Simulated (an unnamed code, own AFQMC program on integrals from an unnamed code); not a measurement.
# GeHO (doublet): quantum Monte Carlo beside coupled cluster at distance Ge1–O2 = 1.981 Å, cc-pVDZ, part 2 of 2

unnamed code, Gaussian basis, and an in-house AFQMC program on its integrals; all values are calculated; cc-pVDZ, frozen cores. Earlier steps stand in the parts before.

## (9) CCSDT(Q) on UHF

The input, in.yaml:

```yaml
crystal:
  periodic: [false, false, false]
  atoms:
    - {symbol: Ge, position_ang: [0.000000, -0.045424, 0.343973]}
    - {symbol: O, position_ang: [0.000000, 0.119873, -1.630118]}
    - {symbol: H, position_ang: [0.000000, 1.370806, 1.086058]}
basis:
  gaussian: {orbitals: cc-pVDZ}
magnetization: {spin_polarized: true, initial_magnetization: 1}
correlation: {method: ccsdt_q, electrons: outside_noble_gas}
```

The run is started by

```console
$ dft run in.yaml --threads 1 --pin off --events-out ev --progress --plain --max-ram 1382MiB
```

The program printed, shortened:

```text
Functional definition: HF
  name "HF"
  cite "Fock, Z. Phys. 61, 126 (1930) doi:10.1007/BF01340294"
  parent pbe
[...]
854 factors; integrals over basis functions are off by at most 1.0e-7 eV
[...]
mean field -58523.67479288 eV, -2150.7053798670 hartree, gradient 8.6e-6 eV, S^2 0.918192; 23 other end points of the search recorded, 0 dependent functions left out
determinant -58523.67479288 eV, -2150.7053798670 hartree, with singles and doubles -58530.61362281 eV, -2150.9603771633 hartree
determinant -58523.26941068 eV, -2150.6904823457 hartree, with singles and doubles -58529.85161695 eV, -2150.9323739647 hartree
determinant -58523.18882620 eV, -2150.6875209206 hartree, with singles and doubles -58529.92384002 eV, -2150.9350281136 hartree
determinant -58522.88234854 eV, -2150.6762580743 hartree, with singles and doubles -58529.79908876 eV, -2150.9304435890 hartree
[...]
determinant -58522.23488225 eV, -2150.6524641272 hartree, with singles and doubles -58530.50868391 eV, -2150.9565207301 hartree
determinant -58523.66352063 eV, -2150.7049656193 hartree, with singles and doubles -58530.63328890 eV, -2150.9610998790 hartree
determinant -58523.66352063 eV, -2150.7049656193 hartree, with singles and doubles -58530.69225040 eV, -2150.9632666740 hartree
15 core orbitals not correlated: weight in the atoms' cores, before any rotation towards them, 0.999 or more for the frozen orbitals, at most 0.002 for the correlated occupied ones
reference -58523.66352063 eV, -2150.7049656193 hartree; 6, 5 occupied and 25, 26 virtual orbitals, 854 factors
second order -6.07865543 eV of doubles, -0.00000000 eV of singles
cycle   1  -6.50517172 eV  change   -4.3e-1 eV  update   1.2e-1
[...]
cycle  32  -7.38256638 eV  change   -5.5e-7 eV  update   1.0e-6
perturbative correction -0.06644249 eV, -0.0024417163 hartree
Total energy: -58531.11252950 eV, -2150.9787116461 hartree
```

It took 38 s on 1 thread of Intel Xeon Platinum 8488C (Sapphire Rapids), shared host; peak memory 0.28 GiB.

From the report: ⟨S²⟩ of the determinant 0.772 (pure doublet: 0.75); correlation -7.4490 eV; T1 0.086; largest double amplitude 0.14.

## (10) Phaseless AFQMC, CISD trial on UHF

It reads the integrals that the CCSD(T) run on this determinant wrote.

The run is started by

```console
$ afqmc ham --method phaseless --trial cisd --walkers 60 --populations 1 --least-time 40 --time-step 0.005 --steps-per-block 50 --equilibration-blocks 28 --max-blocks 300 --target-error 0.0004 --factor-cut 1e-05 --start spin_pure --seed 8200 --release-times 0.24,0.51,0.99,1.62,2.4 --release-step 0.03 --release-every 4 --taylor-order 6
```

The program printed:

```text
orbitals 31  electrons 6 5  factors 230 of 501
reference energy -2150.70495991 Eh
CCSD correlation -0.25830081 Eh in 19 cycles, weight of the determinant in the CISD state 0.7961
energy of the start -2150.962938 Eh
 block  time / (1/Eh)  mean weight  energy / Eh
     1     0.250  0.9989  -2150.960206
     2     0.500  0.9984  -2150.963946
     3     0.750  0.9968  -2150.966462
     4     1.000  1.0009  -2150.967723
     5     1.250  1.0010  -2150.975091
     6     1.500  1.0002  -2150.975304
     7     1.750  1.0008  -2150.968336
     8     2.000  1.0021  -2150.966754
     9     2.250  1.0010  -2150.968963
    10     2.500  0.9998  -2150.966690
    17     4.250  1.0023  -2150.972575
    25     6.250  1.0011  -2150.975614
    33     8.250  0.9971  -2150.976794
    41    10.250  1.0011  -2150.964592
    49    12.250  1.0022  -2150.971598
    57    14.250  0.9996  -2150.983847
    65    16.250  1.0003  -2150.987309
    73    18.250  0.9998  -2150.968505
    81    20.250  1.0032  -2150.985706
    89    22.250  0.9993  -2150.967642
    97    24.250  0.9993  -2150.986544
   105    26.250  0.9985  -2150.971217
   113    28.250  1.0005  -2150.976196
   121    30.250  0.9999  -2150.985203
   129    32.250  0.9976  -2150.976292
   137    34.250  1.0006  -2150.971177
   145    36.250  1.0010  -2150.972935
   153    38.250  1.0000  -2150.997870
   161    40.250  0.9997  -2150.975262
   169    42.250  0.9996  -2150.958744
   177    44.250  0.9990  -2150.974705
   185    46.250  1.0033  -2150.968713
   193    48.250  1.0007  -2150.969620
   201    50.250  1.0000  -2150.976992
   209    52.250  0.9991  -2150.974815
   217    54.250  1.0029  -2150.976337
   225    56.250  0.9986  -2150.969864
   233    58.250  1.0022  -2150.996921
   241    60.250  0.9990  -2150.974386
   249    62.250  0.9986  -2150.991075
   257    64.250  1.0002  -2150.963725
   265    66.250  0.9980  -2150.979724
   273    68.250  1.0026  -2150.971900
   281    70.250  1.0009  -2150.989958
   289    72.250  0.9983  -2150.967507
   297    74.250  1.0000  -2150.976753
   305    76.250  0.9985  -2150.976568
   313    78.250  1.0028  -2150.983698
   321    80.250  1.0012  -2150.987149
blocks merged  error / Eh  count
     1  0.000663  300
     2  0.000843  150
     4  0.001044  75
     8  0.001130  37
    16  0.001035  18
    32  0.001217  9
released: time / (1/Eh)  energy / Eh  error  mean overlap
  0.24  -2150.978827  0.001367  0.9858
  0.51  -2150.978263  0.001666  0.9899
  0.99  -2150.976138  0.001318  1.0020
  1.62  -2150.977515  0.001353  1.0091
  2.40  -2150.981815  0.002126  0.9512
energy -2150.976931 +/- 0.001130 Eh
```

Energy -58531.0641 ± 0.0307 eV. Caveats: constraint bias not in the error; error above the target.

## (11) Phaseless AFQMC, single-determinant trial on UHF

It reads the integrals that the CCSD(T) run on this determinant wrote.

The run is started by

```console
$ afqmc ham --method phaseless --trial hf --walkers 120 --populations 1 --least-time 40 --time-step 0.005 --steps-per-block 20 --equilibration-blocks 112 --max-blocks 600 --target-error 0.0012000000000000001 --factor-cut 1e-05 --start spin_pure --seed 9543 --taylor-order 6
```

The program printed:

```text
orbitals 31  electrons 6 5  factors 230 of 501
reference energy -2150.70495991 Eh
CCSD correlation -0.25830081 Eh in 19 cycles, weight of the determinant in the CISD state 0.7961
energy of the start -2150.705583 Eh
 block  time / (1/Eh)  mean weight  energy / Eh
     1     0.100  1.0014  -2150.775963
     2     0.200  1.0019  -2150.823934
     3     0.300  1.0015  -2150.845314
     4     0.400  1.0009  -2150.881820
     5     0.500  1.0021  -2150.893413
     6     0.600  1.0003  -2150.904518
     7     0.700  1.0018  -2150.915389
     8     0.800  0.9996  -2150.913783
     9     0.900  0.9998  -2150.925287
    10     1.000  1.0012  -2150.946916
    18     1.800  0.9990  -2150.928096
    35     3.500  0.9996  -2150.994960
    52     5.200  0.9990  -2150.985764
    69     6.900  0.9995  -2150.978649
    86     8.600  1.0003  -2150.957820
   103    10.300  1.0004  -2151.008190
   120    12.000  0.9996  -2151.007178
   137    13.700  1.0004  -2150.932705
   154    15.400  1.0022  -2150.943521
   171    17.100  0.9997  -2150.952438
   188    18.800  0.9995  -2150.962444
   205    20.500  1.0027  -2150.976014
   222    22.200  0.9989  -2151.019484
   239    23.900  0.9998  -2150.970224
   256    25.600  1.0009  -2150.981549
   273    27.300  1.0009  -2150.980775
   290    29.000  1.0003  -2150.945723
   307    30.700  0.9996  -2150.951523
   324    32.400  0.9992  -2150.978517
   341    34.100  0.9981  -2150.964110
   358    35.800  1.0006  -2150.959794
   375    37.500  0.9981  -2150.970483
   392    39.200  0.9982  -2150.950317
   409    40.900  0.9975  -2150.950951
   426    42.600  0.9979  -2150.925477
   443    44.300  1.0005  -2150.984043
   460    46.000  1.0019  -2150.942828
   477    47.700  1.0018  -2150.953872
   494    49.400  1.0006  -2150.995671
   511    51.100  0.9995  -2150.964629
   528    52.800  0.9994  -2150.970491
   545    54.500  1.0000  -2150.954919
   562    56.200  1.0024  -2150.971518
   579    57.900  1.0013  -2150.958746
   596    59.600  1.0007  -2150.982649
   613    61.300  0.9956  -2150.986219
   630    63.000  1.0003  -2150.963427
   647    64.700  1.0011  -2150.980246
   664    66.400  1.0013  -2151.000377
   681    68.100  1.0022  -2150.979742
   698    69.800  1.0001  -2150.988459
blocks merged  error / Eh  count
     1  0.000953  600
     2  0.001245  300
     4  0.001591  150
     8  0.001957  75
    16  0.002174  37
    32  0.002672  18
    64  0.003041  9
energy -2150.972704 +/- 0.002672 Eh
```

Hardware: 1 thread of Intel Xeon Platinum 8488C (Sapphire Rapids), shared host.

Energy -58530.9491 ± 0.0727 eV. Caveats: constraint bias not in the error; error above the target.

## (12) Free-projection AFQMC, CISD trial on UHF

It reads the integrals that the CCSD(T) run on this determinant wrote.

The run is started by

```console
$ afqmc ham --method free --trial cisd --walkers 60 --time-step 0.03 --max-blocks 80 --target-error 0.0004 --factor-cut 1e-05 --seed 4281 --times 0,0.21,0.42,0.81,1.2,1.8,2.4,3 --taylor-order 8
```

The program printed:

```text
orbitals 31  electrons 6 5  factors 230 of 501
reference energy -2150.70495991 Eh
CCSD correlation -0.25830081 Eh in 19 cycles, weight of the determinant in the CISD state 0.7961
repeat  energy at the last time / Eh  error
    10  -2150.971516  0.001497
    20  -2150.971346  0.001558
    30  -2150.972702  0.001359
    40  -2150.973780  0.001408
    50  -2150.974934  0.001400
    60  -2150.974915  0.001342
    70  -2150.975220  0.001177
    80  -2150.975552  0.001062
time / (1/Eh)  energy / Eh  error  mean overlap
  0.00  -2150.963161  0.000431  1.2554
  0.21  -2150.968443  0.000485  1.2498
  0.42  -2150.970583  0.000530  1.2440
  0.81  -2150.972403  0.000562  1.2475
  1.20  -2150.973975  0.000535  1.2439
  1.80  -2150.975088  0.000863  1.2464
  2.40  -2150.974514  0.000928  1.2664
  3.00  -2150.975552  0.001062  1.2581
energy -2150.975552 +/- 0.001062 Eh
```

Energy -58531.0266 ± 0.0289 eV. Caveats: remainder of the start not in the error; error above the target.

## (13) All levels side by side

On the UHF determinant, counted from CCSDT(Q) (a yardstick, not exact):

```
                                                             level  energy (eV)  from CCSDT(Q) (meV)  statistical error (meV)
                                                                HF  -58523.6634              +7449.2                                  
                                                               MP2  -58529.7420              +1370.5                                  
                                                              CCSD  -58530.6921               +420.4                                  
                                                           CCSD(T)  -58530.9519               +160.6                                  
                                                          CCSDT(Q)  -58531.1125                  0.0                                  
               Phaseless AFQMC, CISD trial, step 0.005, 60 walkers  -58531.0641                +48.5                     30.7
Phaseless AFQMC, single-determinant trial, step 0.005, 120 walkers  -58530.9491               +163.5                     72.7
          Free-projection AFQMC, CISD trial, step 0.03, 60 walkers  -58531.0266                +86.0                     28.9
```

The functionals' totals stand on their own zeros and serve differences with other points: PBE -58567.547 eV; r2SCAN -58576.672 eV; PBE0 -58568.543 eV; B3LYP -58579.335 eV; wB97M-V -58574.085 eV; B2PLYP -58564.846 eV.

## (14) Summary of results

The summary covers parts 1 to 2.

| quantity | value |
| --- | --- |
| CCSD(T) on UHF from CCSDT(Q) | +160.6 meV |
| Phaseless AFQMC, CISD trial on UHF from CCSDT(Q) | +48.5 ± 30.7 meV |
| Phaseless AFQMC, single-determinant trial on UHF from CCSDT(Q) | +163.5 ± 72.7 meV |
| Free-projection AFQMC, CISD trial on UHF from CCSDT(Q) | +86.0 ± 28.9 meV |

**Reading.** On UHF the phaseless walk with the CISD trial lies +48.5 meV from CCSDT(Q), within three error bars. Free projection has no constraint; at the last time it gives +86.0 ± 28.9 meV, and from a start that isn't spin pure other spins can mix in. Error bars are statistical and leave out the constraint, the time step and what remains of the start.
